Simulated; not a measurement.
# C2H6FNSi: a spread of methods and bases

Aim: run C2H6FNSi under a spread of inputs, and see what each costs and gives.

Program: an electronic-structure code, Gaussian basis. Level of theory: the settings change from run to run. These are calculated values, not measurements.

### 1 The relaxed structure

The geometry comes from an earlier relaxation with PBE0-D4 in a triple-zeta def2 set; it is a stationary point, not always the lowest conformer.

SMILES `C=C(F)N[SiH3]`, 11 atoms, charge 0, spin multiplicity 1.

Atoms are counted from 1 here; the program's logs count them from 0.

Bond lengths: C1–C2 1.327 Å, C1–H6 1.079 Å, C1–H7 1.080 Å, C2–F3 1.344 Å, C2–N4 1.367 Å, N4–Si5 1.741 Å, N4–H8 1.006 Å, Si5–H9 1.483 Å, Si5–H10 1.483 Å, Si5–H11 1.484 Å. Angles: C2–C1–H6 119.9°, C2–C1–H7 120.5°, H6–C1–H7 119.6°, C1–C2–F3 120.1°, C1–C2–N4 130.2°, F3–C2–N4 109.7°, C2–N4–Si5 125.6°, C2–N4–H8 114.5°, Si5–N4–H8 120.0°, N4–Si5–H9 112.0°, N4–Si5–H10 112.0°, N4–Si5–H11 103.8°, H9–Si5–H10 109.0°, H9–Si5–H11 110.0°, H10–Si5–H11 110.0°.

### 2 CAM-B3LYP/cc-pVDZ

Options: coordinates scaled by 1.05, D4 dispersion, high accuracy.

Input file in.yaml:

```yaml
crystal:
  periodic: [false, false, false]
  atoms:
    - {symbol: C, position_ang: [-0.883000, 2.106843, 0.201888]}
    - {symbol: C, position_ang: [-0.240816, 0.882158, 0.375165]}
    - {symbol: F, position_ang: [0.423779, 0.597511, 1.586662]}
    - {symbol: N, position_ang: [-0.118116, -0.234300, -0.518481]}
    - {symbol: Si, position_ang: [0.764405, -1.793631, -0.156280]}
    - {symbol: H, position_ang: [-0.870671, 2.873473, 1.035619]}
    - {symbol: H, position_ang: [-1.419281, 2.343792, -0.768679]}
    - {symbol: H, position_ang: [-0.591605, -0.100442, -1.453328]}
    - {symbol: H, position_ang: [0.143536, -2.545682, 1.058160]}
    - {symbol: H, position_ang: [2.279356, -1.555698, 0.116294]}
    - {symbol: H, position_ang: [0.581083, -2.633978, -1.455285]}
basis:
  gaussian: {orbitals: cc-pVDZ}
hamiltonian: {xc: {name: CAM-B3LYP}, dispersion: d4}
accuracy: high
output: {forces: true}
```

The run is started by

```bash
$ dft run in.yaml --threads 4 --pin off --events-out ev --progress --plain --max-ram 10444MiB
```

Standard output, cut to the lines that bear on the results:

```text
Functional definition: CAM-B3LYP
  name "CAM-B3LYP"
  cite "Yanai, Tew & Handy, Chem. Phys. Lett. 393, 51 (2004) doi:10.1016/j.cplett.2004.06.011"
  cite "Iikura, Tsuneda, Yanai & Hirao, J. Chem. Phys. 115, 3540 (2001) doi:10.1063/1.1383587"
  cite "Becke, Phys. Rev. A 38, 3098 (1988) doi:10.1103/PhysRevA.38.3098"
  cite "Lee, Yang & Parr, Phys. Rev. B 37, 785 (1988) doi:10.1103/PhysRevB.37.785"
  cite "Vosko, Wilk & Nusair, Can. J. Phys. 58, 1200 (1980) doi:10.1139/p80-159"
[...]
  # Exact exchange under (alpha + beta erf(omega r))/r, Becke's under what is left of 1/r.
[...]
2484 factors; integrals over basis functions are off by at most 3.9e-9 eV
490 factors; integrals over basis functions are off by at most 2.2e-9 eV
[...]
mean field -14253.12050147 eV, -523.7925173169 hartree, gradient 7.3e-8 eV, S^2 0.000000; 0 other end points of the search recorded, 0 dependent functions left out
[...]
reference -14253.12052362 eV, -523.7925181311 hartree; 24, 24 occupied and 80, 80 virtual orbitals, 2484 factors
Total energy: -14253.29594464 eV, -523.7989647346 hartree
Atom 0 at    -0.883000     2.106843     0.201888 Å, force     0.922545    -1.709231     0.301328 eV/Å
Atom 1 at    -0.240816     0.882158     0.375165 Å, force    -0.396761     0.653421    -0.215797 eV/Å
Atom 2 at     0.423779     0.597511     1.586662 Å, force    -1.082207     0.368700    -2.072558 eV/Å
Atom 3 at    -0.118116    -0.234300    -0.518481 Å, force    -0.257185     0.956262     0.417144 eV/Å
Atom 4 at     0.764405    -1.793631    -0.156280 Å, force    -0.139923     0.285249    -0.017810 eV/Å
Atom 5 at    -0.870671     2.873473     1.035619 Å, force     0.035858    -1.064641    -1.037354 eV/Å
Atom 6 at    -1.419281     2.343792    -0.768679 Å, force     0.719720    -0.390848     1.226380 eV/Å
Atom 7 at    -0.591605    -0.100442    -1.453328 Å, force     0.754032    -0.142307     1.562769 eV/Å
Atom 8 at     0.143536    -2.545682     1.058160 Å, force     0.408621     0.553465    -0.857124 eV/Å
Atom 9 at     2.279356    -1.555698     0.116294 Å, force    -1.071697    -0.132854    -0.204234 eV/Å
Atom 10 at     0.581083    -2.633978    -1.455285 Å, force     0.106997     0.622782     0.897256 eV/Å
Dipole moment:    -0.100763    -0.148020    -0.384939 e Å
```

Run time: 6 s. Hardware: 4 threads, shared host; peak memory 0.5 GiB.

Largest force 2.367 eV/Å, dipole 2.04 D.

### 3 r2SCAN/def2-mTZVP

Options: atoms shaken by 0.08 Å, density fitting with def2-universal-jkfit, rVV10 dispersion, high accuracy.

Input file in.yaml:

```yaml
crystal:
  periodic: [false, false, false]
  atoms:
    - {symbol: C, position_ang: [-0.884521, 2.029208, 0.191822]}
    - {symbol: C, position_ang: [-0.307477, 0.718640, 0.501711]}
    - {symbol: F, position_ang: [0.309918, 0.541831, 1.432513]}
    - {symbol: N, position_ang: [-0.057846, -0.252236, -0.491623]}
    - {symbol: Si, position_ang: [0.704459, -1.624837, -0.217989]}
    - {symbol: H, position_ang: [-0.710705, 2.612431, 0.959160]}
    - {symbol: H, position_ang: [-1.494905, 2.252550, -0.772189]}
    - {symbol: H, position_ang: [-0.555810, -0.105456, -1.441082]}
    - {symbol: H, position_ang: [0.091990, -2.310708, 0.882086]}
    - {symbol: H, position_ang: [2.114684, -1.363058, 0.117781]}
    - {symbol: H, position_ang: [0.727395, -2.534469, -1.428074]}
basis:
  gaussian: {orbitals: def2-mTZVP, fitting: {mean_field: def2-universal-jkfit}}
hamiltonian: {xc: {name: r2SCAN}, dispersion: rvv10}
accuracy: high
```

Same command.

Standard output, cut to the lines that bear on the results:

```text
Functional definition: r2SCAN+rVV10
  name "r2SCAN+rVV10"
  cite "Furness, Kaplan, Ning, Perdew & Sun, J. Phys. Chem. Lett. 11, 8208 (2020) doi:10.1021/acs.jpclett.0c02405"
  cite "Furness, Kaplan, Ning, Perdew & Sun, J. Phys. Chem. Lett. 11, 9248 (2020) doi:10.1021/acs.jpclett.0c03077"
  cite "Vydrov & Van Voorhis, J. Chem. Phys. 133, 244103 (2010) doi:10.1063/1.3521275"
  cite "Sabatini, Gorni & de Gironcoli, Phys. Rev. B 87, 041108(R) (2013) doi:10.1103/PhysRevB.87.041108"
  cite "Ning et al., Phys. Rev. B 106, 075422 (2022) doi:10.1103/PhysRevB.106.075422"
  parent "r2scan"
[...]
540 factors; integrals over basis functions are off by at most 1.6e0 eV
[...]
mean field -14249.22019743 eV, -523.6491837872 hartree, gradient 2.5e-8 eV, S^2 0.000000; 0 other end points of the search recorded, 0 dependent functions left out
reference -14249.22019841 eV, -523.6491838232 hartree; 24, 24 occupied and 92, 92 virtual orbitals, 540 factors
Total energy: -14249.22019841 eV, -523.6491838232 hartree
```

Wall time 11 s (4 threads, shared host); peak memory 0.28 GiB.

### 4 wB97X-V/def2-TZVP

Set apart from the defaults: atoms shaken by 0.08 Å, high accuracy.

Input file in.yaml:

```yaml
crystal:
  periodic: [false, false, false]
  atoms:
    - {symbol: C, position_ang: [-0.771491, 1.995264, 0.176412]}
    - {symbol: C, position_ang: [-0.388260, 0.916596, 0.500972]}
    - {symbol: F, position_ang: [0.454152, 0.629551, 1.520662]}
    - {symbol: N, position_ang: [-0.157602, -0.380490, -0.535432]}
    - {symbol: Si, position_ang: [0.753653, -1.891616, -0.135645]}
    - {symbol: H, position_ang: [-0.894786, 2.927946, 0.872914]}
    - {symbol: H, position_ang: [-1.226510, 2.192063, -0.776484]}
    - {symbol: H, position_ang: [-0.566281, 0.022371, -1.372606]}
    - {symbol: H, position_ang: [0.029430, -2.390122, 0.893833]}
    - {symbol: H, position_ang: [2.146284, -1.449720, 0.142976]}
    - {symbol: H, position_ang: [0.526978, -2.400514, -1.320255]}
basis:
  gaussian: {orbitals: def2-TZVP}
hamiltonian: {xc: {name: wB97X-V}}
accuracy: high
output: {forces: true}
```

The command is unchanged.

Standard output, cut to the lines that bear on the results:

```text
Functional definition: wB97X-V
  name "wB97X-V"
  cite "Mardirossian & Head-Gordon, Phys. Chem. Chem. Phys. 16, 9904 (2014) doi:10.1039/C3CP54374A"
  cite "Becke, J. Chem. Phys. 107, 8554 (1997) doi:10.1063/1.475007"
  cite "Vydrov & Van Voorhis, J. Chem. Phys. 133, 244103 (2010) doi:10.1063/1.3521275"
[...]
      + integral(e_c_pw_opposite_spin*poly(b97_u_opposite, cos0, cos1)) + vv10(b, c)
3652 factors; integrals over basis functions are off by at most 6.6e-9 eV
476 factors; integrals over basis functions are off by at most 2.3e-9 eV
[...]
mean field -14252.55538474 eV, -523.7717496601 hartree, gradient 8.0e-8 eV, S^2 0.000000; 0 other end points of the search recorded, 0 dependent functions left out
[...]
reference -14252.55538453 eV, -523.7717496524 hartree; 24, 24 occupied and 173, 173 virtual orbitals, 3652 factors
Total energy: -14252.55538453 eV, -523.7717496524 hartree
[...]
Atom 1 at    -0.388260     0.916596     0.500972 Å, force     7.351452   -14.239762    -0.434927 eV/Å
Atom 2 at     0.454152     0.629551     1.520662 Å, force    -1.085097     0.272627     0.748347 eV/Å
Atom 3 at    -0.157602    -0.380490    -0.535432 Å, force    -1.261917     3.994168     3.146209 eV/Å
Atom 4 at     0.753653    -1.891616    -0.135645 Å, force     0.603958     5.925474     0.839722 eV/Å
Atom 5 at    -0.894786     2.927946     0.872914 Å, force     0.785667    -2.031355    -1.134372 eV/Å
Atom 6 at    -1.226510     2.192063    -0.776484 Å, force    -0.238258    -0.291346    -0.351946 eV/Å
Atom 7 at    -0.566281     0.022371    -1.372606 Å, force     0.399099    -1.071618    -0.250230 eV/Å
Atom 8 at     0.029430    -2.390122     0.893833 Å, force    -1.098130    -1.679278     2.476705 eV/Å
Atom 9 at     2.146284    -1.449720     0.142976 Å, force     0.059671    -0.612341     0.156030 eV/Å
Atom 10 at     0.526978    -2.400514    -1.320255 Å, force    -0.282008    -2.654447    -4.023774 eV/Å
Dipole moment:    -0.105701     0.008708    -0.221859 e Å
```

Run time: 33 s. Hardware: 4 threads, shared host; peak memory 1.4 GiB.

Largest force 16.031 eV/Å, dipole 1.18 D.

### 5 LC-wPBE/pcseg-2

This run has charge -1, multiplicity 2, a point charge of 0.50 e beside it.

Input file in.yaml:

```yaml
crystal:
  periodic: [false, false, false]
  atoms:
    - {symbol: C, position_ang: [-0.840952, 2.006517, 0.192274]}
    - {symbol: C, position_ang: [-0.229349, 0.840151, 0.357300]}
    - {symbol: F, position_ang: [0.403599, 0.569058, 1.511107]}
    - {symbol: N, position_ang: [-0.112491, -0.223142, -0.493791]}
    - {symbol: Si, position_ang: [0.728005, -1.708220, -0.148838]}
    - {symbol: H, position_ang: [-0.829211, 2.736641, 0.986304]}
    - {symbol: H, position_ang: [-1.351696, 2.232183, -0.732075]}
    - {symbol: H, position_ang: [-0.563434, -0.095659, -1.384122]}
    - {symbol: H, position_ang: [0.136701, -2.424459, 1.007772]}
    - {symbol: H, position_ang: [2.170815, -1.481617, 0.110756]}
    - {symbol: H, position_ang: [0.553412, -2.508551, -1.385985]}
basis:
  gaussian: {orbitals: pcseg-2, point_charges: [{charge: 0.50, position_ang: [5.410, -0.742, 0.202]}]}
total_charge: -1
magnetization: {spin_polarized: true, initial_magnetization: 1}
hamiltonian: {xc: {name: LC-wPBE}}
```

Launched as before.

Standard output, cut to the lines that bear on the results:

```text
Functional definition: LC-wPBE
  name "LC-wPBE"
  cite "Vydrov & Scuseria, J. Chem. Phys. 125, 234109 (2006) doi:10.1063/1.2409292"
  cite "Heyd & Scuseria, J. Chem. Phys. 120, 7274 (2004) doi:10.1063/1.1668634"
  cite "Ernzerhof & Perdew, J. Chem. Phys. 109, 3313 (1998) doi:10.1063/1.476928"
  cite "Perdew, Burke & Ernzerhof, Phys. Rev. Lett. 77, 3865 (1996) doi:10.1103/PhysRevLett.77.3865"
  parent pbe
[...]
1197 factors; their error is unknown
394 factors; integrals over basis functions are off by at most 3.0e-5 eV
[...]
mean field -14252.60794351 eV, -523.7736811595 hartree, gradient 1.5e-5 eV, S^2 0.753309; 6 other end points of the search recorded, 0 dependent functions left out
reference -14252.60794353 eV, -523.7736811599 hartree; 25, 24 occupied and 213, 214 virtual orbitals, 1197 factors
Total energy: -14252.60794353 eV, -523.7736811599 hartree
```

Wall time 20 s (4 threads, shared host); peak memory 0.82 GiB.

⟨S²⟩ 0.753.

### 6 BHLYP/pcseg-2

Set apart from the defaults: D3(BJ) dispersion.

Edit in.yaml of step 5 so:

```diff
@@ -15,5 +15,3 @@
 basis:
-  gaussian: {orbitals: pcseg-2, point_charges: [{charge: 0.50, position_ang: [5.410, -0.742, 0.202]}]}
-total_charge: -1
-magnetization: {spin_polarized: true, initial_magnetization: 1}
-hamiltonian: {xc: {name: LC-wPBE}}
+  gaussian: {orbitals: pcseg-2}
+hamiltonian: {xc: {name: BHLYP}, dispersion: d3bj}
```

The command is unchanged.

Standard output:

```text
Functional definition: BHLYP
  name "BHLYP"
  cite "Becke, J. Chem. Phys. 98, 1372 (1993) doi:10.1063/1.464304"
  cite "Becke, Phys. Rev. A 38, 3098 (1988) doi:10.1103/PhysRevA.38.3098"
  cite "Lee, Yang & Parr, Phys. Rev. B 37, 785 (1988) doi:10.1103/PhysRevB.37.785"
  parameter a = 0.5
  exchange = (1 - a)*b88_x + a*exact_x
  correlation = lyp_c
1316 factors; their error is unknown
mean field evaluation 1: about -14249.9679 eV, gradient 5.4e1 eV
mean field evaluation 2: about -14251.3587 eV, gradient 4.6e1 eV
mean field evaluation 4: about -14255.7490 eV, gradient 2.3e0 eV
mean field evaluation 8: about -14255.7625 eV, gradient 4.8e-2 eV
mean field evaluation 16: about -14255.8863 eV, gradient 4.2e-5 eV
mean field -14255.88625959 eV, -523.8941570531 hartree, gradient 4.2e-5 eV, S^2 0.000000; 0 other end points of the search recorded, 0 dependent functions left out
reference -14255.88647587 eV, -523.8941650014 hartree; 24, 24 occupied and 214, 214 virtual orbitals, 1316 factors
Total energy: -14256.18287079 eV, -523.9050573135 hartree
```

It took 2.8 s on 4 threads, shared host; peak memory 0.43 GiB.

(Continued in part 2 of 2.)
